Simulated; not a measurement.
# BGeO (doublet): PBE, BLYP, r2SCAN, B97M-V, PBE0, B3LYP, wB97M-V, B2PLYP over vertical spin and charge gaps, def2-QZVPP, part 2 of 3

Gaussian basis; def2-QZVPP, all electrons in the functionals, frozen cores in the correlation of double hybrids and RPA. Earlier steps stand in the parts before.

## (14) B97M-V, charge 0, doublet

in.yaml

```yaml
crystal:
  periodic: [false, false, false]
  atoms:
    - {symbol: Ge, position_ang: [0.000000, 0.000000, 1.798600]}
    - {symbol: B, position_ang: [0.000000, 0.000000, -0.295700]}
    - {symbol: O, position_ang: [0.000000, 0.000000, -1.502900]}
basis:
  gaussian: {orbitals: "def2-QZVPP.json"}
magnetization: {spin_polarized: true, initial_magnetization: 1}
hamiltonian: {xc: {name: B97M-V}}
```

Launch:

```bash
> dft run in.yaml --threads 1 --pin off --events-out ev --progress --plain --max-ram 2393MiB
```

What it wrote, cut to the lines that bear on the results:

```text
Functional definition: B97M-V
  name "B97M-V"
  cite "Mardirossian & Head-Gordon, J. Chem. Phys. 142, 074111 (2015) doi:10.1063/1.4907719"
  cite "Becke, J. Chem. Phys. 107, 8554 (1997) doi:10.1063/1.475007"
  cite "Vydrov & Van Voorhis, J. Chem. Phys. 133, 244103 (2010) doi:10.1063/1.3521275"
  # Of w^i u^j: cxij and so on, Table III.
[...]
  gx(w, u) = cx00 + cx01*u + cx02*u^2 + (cx10 + cx11*u)*w
[...]
  gos(w, u) = cos00 + cos01*u + cos03*u^3 + cos10*w + cos32*w^3*u^2
[...]
      + integral(e_c_pw_mod_opposite_spin*gos(b97_w_opposite, b97_u_opposite)) + vv10(b, c)
872 factors; their error is unknown
[...]
mean field -59232.28648939 eV, -2176.7463793992 hartree, gradient 4.0e-5 eV, S^2 0.753843; 1 other end points of the search recorded, 0 dependent functions left out
reference -59232.28654465 eV, -2176.7463814299 hartree; 23, 22 occupied and 180, 181 virtual orbitals, 872 factors
Total energy: -59232.28654465 eV, -2176.7463814299 hartree
```

It took 25 s on 1 thread of Arm Neoverse V2, shared host; peak memory 0.46 GiB.

From the report: ⟨S²⟩ of the determinant 0.754 (pure doublet: 0.75).

## (15) B97M-V, charge 0, quartet

in.yaml, as its differences from that of step 14:

```diff
@@ -8,3 +8,3 @@
   gaussian: {orbitals: "def2-QZVPP.json"}
-magnetization: {spin_polarized: true, initial_magnetization: 1}
+magnetization: {spin_polarized: true, initial_magnetization: 3}
 hamiltonian: {xc: {name: B97M-V}}
```

The command is unchanged.

What it wrote, cut to the lines that bear on the results:

```text
Functional definition: B97M-V
  name "B97M-V"
  cite "Mardirossian & Head-Gordon, J. Chem. Phys. 142, 074111 (2015) doi:10.1063/1.4907719"
  cite "Becke, J. Chem. Phys. 107, 8554 (1997) doi:10.1063/1.475007"
  cite "Vydrov & Van Voorhis, J. Chem. Phys. 133, 244103 (2010) doi:10.1063/1.3521275"
  # Of w^i u^j: cxij and so on, Table III.
[...]
  gx(w, u) = cx00 + cx01*u + cx02*u^2 + (cx10 + cx11*u)*w
[...]
  gos(w, u) = cos00 + cos01*u + cos03*u^3 + cos10*w + cos32*w^3*u^2
[...]
      + integral(e_c_pw_mod_opposite_spin*gos(b97_w_opposite, b97_u_opposite)) + vv10(b, c)
872 factors; their error is unknown
[...]
mean field -59230.39977157 eV, -2176.6770437982 hartree, gradient 3.4e-5 eV, S^2 3.753929; 0 other end points of the search recorded, 0 dependent functions left out
reference -59230.39982821 eV, -2176.6770458797 hartree; 24, 21 occupied and 179, 182 virtual orbitals, 872 factors
Total energy: -59230.39982821 eV, -2176.6770458797 hartree
```

Wall time 21 s (1 thread of Arm Neoverse V2, shared host); peak memory 0.34 GiB.

From the report: ⟨S²⟩ of the determinant 3.754 (pure quartet: 3.75).

From charge 0, doublet: +43.5 kcal/mol.

## (16) B97M-V, charge 1, singlet

in.yaml, as its differences from that of step 15:

```diff
@@ -8,3 +8,3 @@
   gaussian: {orbitals: "def2-QZVPP.json"}
-magnetization: {spin_polarized: true, initial_magnetization: 3}
+total_charge: 1
 hamiltonian: {xc: {name: B97M-V}}
```

Launched as before.

What it wrote, cut to the lines that bear on the results:

```text
Functional definition: B97M-V
  name "B97M-V"
  cite "Mardirossian & Head-Gordon, J. Chem. Phys. 142, 074111 (2015) doi:10.1063/1.4907719"
  cite "Becke, J. Chem. Phys. 107, 8554 (1997) doi:10.1063/1.475007"
  cite "Vydrov & Van Voorhis, J. Chem. Phys. 133, 244103 (2010) doi:10.1063/1.3521275"
  # Of w^i u^j: cxij and so on, Table III.
[...]
  gx(w, u) = cx00 + cx01*u + cx02*u^2 + (cx10 + cx11*u)*w
[...]
  gos(w, u) = cos00 + cos01*u + cos03*u^3 + cos10*w + cos32*w^3*u^2
[...]
      + integral(e_c_pw_mod_opposite_spin*gos(b97_w_opposite, b97_u_opposite)) + vv10(b, c)
872 factors; their error is unknown
[...]
mean field -59223.88945848 eV, -2176.4377942050 hartree, gradient 2.1e-5 eV, S^2 0.000000; 0 other end points of the search recorded, 0 dependent functions left out
reference -59223.88951501 eV, -2176.4377962826 hartree; 22, 22 occupied and 181, 181 virtual orbitals, 872 factors
Total energy: -59223.88951501 eV, -2176.4377962826 hartree
```

Wall time 11 s (1 thread of Arm Neoverse V2, shared host).

From charge 0, doublet: +193.6 kcal/mol.

## (17) B97M-V, charge 1, triplet

in.yaml, as its differences from that of step 16:

```diff
@@ -9,2 +9,3 @@
 total_charge: 1
+magnetization: {spin_polarized: true, initial_magnetization: 2}
 hamiltonian: {xc: {name: B97M-V}}
```

Launched as before.

What it wrote, cut to the lines that bear on the results:

```text
Functional definition: B97M-V
  name "B97M-V"
  cite "Mardirossian & Head-Gordon, J. Chem. Phys. 142, 074111 (2015) doi:10.1063/1.4907719"
  cite "Becke, J. Chem. Phys. 107, 8554 (1997) doi:10.1063/1.475007"
  cite "Vydrov & Van Voorhis, J. Chem. Phys. 133, 244103 (2010) doi:10.1063/1.3521275"
  # Of w^i u^j: cxij and so on, Table III.
[...]
  gx(w, u) = cx00 + cx01*u + cx02*u^2 + (cx10 + cx11*u)*w
[...]
  gos(w, u) = cos00 + cos01*u + cos03*u^3 + cos10*w + cos32*w^3*u^2
[...]
      + integral(e_c_pw_mod_opposite_spin*gos(b97_w_opposite, b97_u_opposite)) + vv10(b, c)
872 factors; their error is unknown
[...]
mean field -59221.66018775 eV, -2176.3558700167 hartree, gradient 8.9e-6 eV, S^2 2.009472; 9 other end points of the search recorded, 0 dependent functions left out
reference -59221.66024787 eV, -2176.3558722263 hartree; 23, 21 occupied and 180, 182 virtual orbitals, 872 factors
Total energy: -59221.66024787 eV, -2176.3558722263 hartree
```

Wall time 95 s (1 thread of Arm Neoverse V2, shared host); peak memory 0.57 GiB.

From the report: ⟨S²⟩ of the determinant 2.009 (pure triplet: 2.00).

From charge 0, doublet: +245.0 kcal/mol.

## (18) PBE0, charge 0, doublet

in.yaml, as its differences from that of step 17:

```diff
@@ -8,4 +8,4 @@
   gaussian: {orbitals: "def2-QZVPP.json"}
-total_charge: 1
-magnetization: {spin_polarized: true, initial_magnetization: 2}
-hamiltonian: {xc: {name: B97M-V}}
+magnetization: {spin_polarized: true, initial_magnetization: 1}
+hamiltonian: {xc: {name: PBE0}}
+output: {orbitals: {seedname: orbitals}}
```

Same command.

What it wrote, cut to the lines that bear on the results:

```text
Functional definition: PBE0
  name "PBE0"
  cite "Adamo & Barone, J. Chem. Phys. 110, 6158 (1999) doi:10.1063/1.478522"
  cite "Perdew, Burke & Ernzerhof, Phys. Rev. Lett. 77, 3865 (1996) doi:10.1103/PhysRevLett.77.3865"
  parent pbe
[...]
919 factors; their error is unknown
[...]
mean field -59233.09539032 eV, -2176.7761059603 hartree, gradient 5.2e-5 eV, S^2 0.754274; 1 other end points of the search recorded, 0 dependent functions left out
reference -59233.09541856 eV, -2176.7761069979 hartree; 23, 22 occupied and 180, 181 virtual orbitals, 919 factors
Total energy: -59233.09541856 eV, -2176.7761069979 hartree
```

Wall time 11 s (1 thread of Arm Neoverse V2, shared host); peak memory 0.45 GiB.

From the report: ⟨S²⟩ of the determinant 0.754 (pure doublet: 0.75).

## (19) PBE0, charge 0, quartet

in.yaml, as its differences from that of step 18:

```diff
@@ -8,3 +8,3 @@
   gaussian: {orbitals: "def2-QZVPP.json"}
-magnetization: {spin_polarized: true, initial_magnetization: 1}
+magnetization: {spin_polarized: true, initial_magnetization: 3}
 hamiltonian: {xc: {name: PBE0}}
```

The command is unchanged.

What it wrote, cut to the lines that bear on the results:

```text
Functional definition: PBE0
  name "PBE0"
  cite "Adamo & Barone, J. Chem. Phys. 110, 6158 (1999) doi:10.1063/1.478522"
  cite "Perdew, Burke & Ernzerhof, Phys. Rev. Lett. 77, 3865 (1996) doi:10.1103/PhysRevLett.77.3865"
  parent pbe
[...]
919 factors; their error is unknown
[...]
mean field -59231.38032179 eV, -2176.7130783544 hartree, gradient 7.3e-5 eV, S^2 3.752423; 0 other end points of the search recorded, 0 dependent functions left out
reference -59231.38035028 eV, -2176.7130794013 hartree; 24, 21 occupied and 179, 182 virtual orbitals, 919 factors
Total energy: -59231.38035028 eV, -2176.7130794013 hartree
```

Wall time 9 s (1 thread of Arm Neoverse V2, shared host); peak memory 0.44 GiB.

From the report: ⟨S²⟩ of the determinant 3.752 (pure quartet: 3.75).

From charge 0, doublet: +39.6 kcal/mol.

## (20) PBE0, charge 1, singlet

in.yaml, as its differences from that of step 19:

```diff
@@ -8,3 +8,3 @@
   gaussian: {orbitals: "def2-QZVPP.json"}
-magnetization: {spin_polarized: true, initial_magnetization: 3}
+total_charge: 1
 hamiltonian: {xc: {name: PBE0}}
```

Same command.

What it wrote, cut to the lines that bear on the results:

```text
Functional definition: PBE0
  name "PBE0"
  cite "Adamo & Barone, J. Chem. Phys. 110, 6158 (1999) doi:10.1063/1.478522"
  cite "Perdew, Burke & Ernzerhof, Phys. Rev. Lett. 77, 3865 (1996) doi:10.1103/PhysRevLett.77.3865"
  parent pbe
[...]
919 factors; their error is unknown
[...]
mean field -59224.52167849 eV, -2176.4610278618 hartree, gradient 1.5e-5 eV, S^2 0.000000; 0 other end points of the search recorded, 0 dependent functions left out
reference -59224.52170785 eV, -2176.4610289407 hartree; 22, 22 occupied and 181, 181 virtual orbitals, 919 factors
Total energy: -59224.52170785 eV, -2176.4610289407 hartree
```

Wall time 4.7 s (1 thread of Arm Neoverse V2, shared host); peak memory 0.37 GiB.

From charge 0, doublet: +197.7 kcal/mol.

## (21) PBE0, charge 1, triplet

in.yaml, as its differences from that of step 20:

```diff
@@ -9,2 +9,3 @@
 total_charge: 1
+magnetization: {spin_polarized: true, initial_magnetization: 2}
 hamiltonian: {xc: {name: PBE0}}
```

The command is unchanged.

What it wrote, cut to the lines that bear on the results:

```text
Functional definition: PBE0
  name "PBE0"
  cite "Adamo & Barone, J. Chem. Phys. 110, 6158 (1999) doi:10.1063/1.478522"
  cite "Perdew, Burke & Ernzerhof, Phys. Rev. Lett. 77, 3865 (1996) doi:10.1103/PhysRevLett.77.3865"
  parent pbe
[...]
919 factors; their error is unknown
[...]
mean field -59222.45476353 eV, -2176.3850701381 hartree, gradient 2.9e-5 eV, S^2 2.009442; 1 other end points of the search recorded, 0 dependent functions left out
reference -59222.45479528 eV, -2176.3850713049 hartree; 23, 21 occupied and 180, 182 virtual orbitals, 919 factors
Total energy: -59222.45479528 eV, -2176.3850713049 hartree
```

Run time: 11 s. Hardware: 1 thread of Arm Neoverse V2, shared host; peak memory 0.46 GiB.

From the report: ⟨S²⟩ of the determinant 2.009 (pure triplet: 2.00).

From charge 0, doublet: +245.4 kcal/mol.

## (22) B3LYP, charge 0, doublet

in.yaml

```yaml
crystal:
  periodic: [false, false, false]
  atoms:
    - {symbol: Ge, position_ang: [0.000000, 0.000000, 1.798600]}
    - {symbol: B, position_ang: [0.000000, 0.000000, -0.295700]}
    - {symbol: O, position_ang: [0.000000, 0.000000, -1.502900]}
basis:
  gaussian: {orbitals: "def2-QZVPP.json"}
magnetization: {spin_polarized: true, initial_magnetization: 1}
hamiltonian: {xc: {name: B3LYP}}
```

The command is unchanged.

What it wrote, cut to the lines that bear on the results:

```text
Functional definition: B3LYP
  name "B3LYP"
  cite "Stephens, Devlin, Chabalowski & Frisch, J. Phys. Chem. 98, 11623 (1994) doi:10.1021/j100096a001"
  cite "Becke, Phys. Rev. A 38, 3098 (1988) doi:10.1103/PhysRevA.38.3098"
  cite "Lee, Yang & Parr, Phys. Rev. B 37, 785 (1988) doi:10.1103/PhysRevB.37.785"
  cite "Vosko, Wilk & Nusair, Can. J. Phys. 58, 1200 (1980) doi:10.1139/p80-159"
[...]
919 factors; their error is unknown
[...]
mean field -59244.92229055 eV, -2177.2107365270 hartree, gradient 2.7e-5 eV, S^2 0.752792; 2 other end points of the search recorded, 0 dependent functions left out
reference -59244.92249542 eV, -2177.2107440559 hartree; 23, 22 occupied and 180, 181 virtual orbitals, 919 factors
Total energy: -59244.92249542 eV, -2177.2107440559 hartree
```

Wall time 14 s (1 thread of Arm Neoverse V2, shared host); peak memory 0.45 GiB.

From the report: ⟨S²⟩ of the determinant 0.753 (pure doublet: 0.75).

## (23) B3LYP, charge 0, quartet

in.yaml, as its differences from that of step 22:

```diff
@@ -8,3 +8,3 @@
   gaussian: {orbitals: "def2-QZVPP.json"}
-magnetization: {spin_polarized: true, initial_magnetization: 1}
+magnetization: {spin_polarized: true, initial_magnetization: 3}
 hamiltonian: {xc: {name: B3LYP}}
```

The command is unchanged.

What it wrote, cut to the lines that bear on the results:

```text
Functional definition: B3LYP
  name "B3LYP"
  cite "Stephens, Devlin, Chabalowski & Frisch, J. Phys. Chem. 98, 11623 (1994) doi:10.1021/j100096a001"
  cite "Becke, Phys. Rev. A 38, 3098 (1988) doi:10.1103/PhysRevA.38.3098"
  cite "Lee, Yang & Parr, Phys. Rev. B 37, 785 (1988) doi:10.1103/PhysRevB.37.785"
  cite "Vosko, Wilk & Nusair, Can. J. Phys. 58, 1200 (1980) doi:10.1139/p80-159"
[...]
919 factors; their error is unknown
[...]
mean field -59242.94092779 eV, -2177.1379227885 hartree, gradient 2.5e-5 eV, S^2 3.751967; 0 other end points of the search recorded, 0 dependent functions left out
reference -59242.94112940 eV, -2177.1379301978 hartree; 24, 21 occupied and 179, 182 virtual orbitals, 919 factors
Total energy: -59242.94112940 eV, -2177.1379301978 hartree
```

It took 9.5 s on 1 thread of Arm Neoverse V2, shared host; peak memory 0.44 GiB.

From the report: ⟨S²⟩ of the determinant 3.752 (pure quartet: 3.75).

From charge 0, doublet: +45.7 kcal/mol.

## (24) B3LYP, charge 1, singlet

in.yaml, as its differences from that of step 23:

```diff
@@ -8,3 +8,3 @@
   gaussian: {orbitals: "def2-QZVPP.json"}
-magnetization: {spin_polarized: true, initial_magnetization: 3}
+total_charge: 1
 hamiltonian: {xc: {name: B3LYP}}
```

The command is unchanged.

What it wrote, cut to the lines that bear on the results:

```text
Functional definition: B3LYP
  name "B3LYP"
  cite "Stephens, Devlin, Chabalowski & Frisch, J. Phys. Chem. 98, 11623 (1994) doi:10.1021/j100096a001"
  cite "Becke, Phys. Rev. A 38, 3098 (1988) doi:10.1103/PhysRevA.38.3098"
  cite "Lee, Yang & Parr, Phys. Rev. B 37, 785 (1988) doi:10.1103/PhysRevB.37.785"
  cite "Vosko, Wilk & Nusair, Can. J. Phys. 58, 1200 (1980) doi:10.1139/p80-159"
[...]
919 factors; their error is unknown
[...]
mean field -59236.39576215 eV, -2176.8973923880 hartree, gradient 1.3e-5 eV, S^2 0.000000; 0 other end points of the search recorded, 0 dependent functions left out
reference -59236.39597858 eV, -2176.8974003414 hartree; 22, 22 occupied and 181, 181 virtual orbitals, 919 factors
Total energy: -59236.39597858 eV, -2176.8974003414 hartree
```

Wall time 5.5 s (1 thread of Arm Neoverse V2, shared host); peak memory 0.37 GiB.

From charge 0, doublet: +196.6 kcal/mol.

## (25) B3LYP, charge 1, triplet

in.yaml, as its differences from that of step 24:

```diff
@@ -9,2 +9,3 @@
 total_charge: 1
+magnetization: {spin_polarized: true, initial_magnetization: 2}
 hamiltonian: {xc: {name: B3LYP}}
```

Launched as before.

What it wrote, cut to the lines that bear on the results:

```text
Functional definition: B3LYP
  name "B3LYP"
  cite "Stephens, Devlin, Chabalowski & Frisch, J. Phys. Chem. 98, 11623 (1994) doi:10.1021/j100096a001"
  cite "Becke, Phys. Rev. A 38, 3098 (1988) doi:10.1103/PhysRevA.38.3098"
  cite "Lee, Yang & Parr, Phys. Rev. B 37, 785 (1988) doi:10.1103/PhysRevB.37.785"
  cite "Vosko, Wilk & Nusair, Can. J. Phys. 58, 1200 (1980) doi:10.1139/p80-159"
[...]
919 factors; their error is unknown
[...]
mean field -59234.15365030 eV, -2176.8149962971 hartree, gradient 6.3e-5 eV, S^2 2.006100; 3 other end points of the search recorded, 0 dependent functions left out
reference -59234.15386443 eV, -2176.8150041663 hartree; 23, 21 occupied and 180, 182 virtual orbitals, 919 factors
Total energy: -59234.15386443 eV, -2176.8150041663 hartree
```

Run time: 17 s. Hardware: 1 thread of Arm Neoverse V2, shared host; peak memory 0.45 GiB.

From the report: ⟨S²⟩ of the determinant 2.006 (pure triplet: 2.00).

From charge 0, doublet: +248.3 kcal/mol.

[end of part 2 of 3]
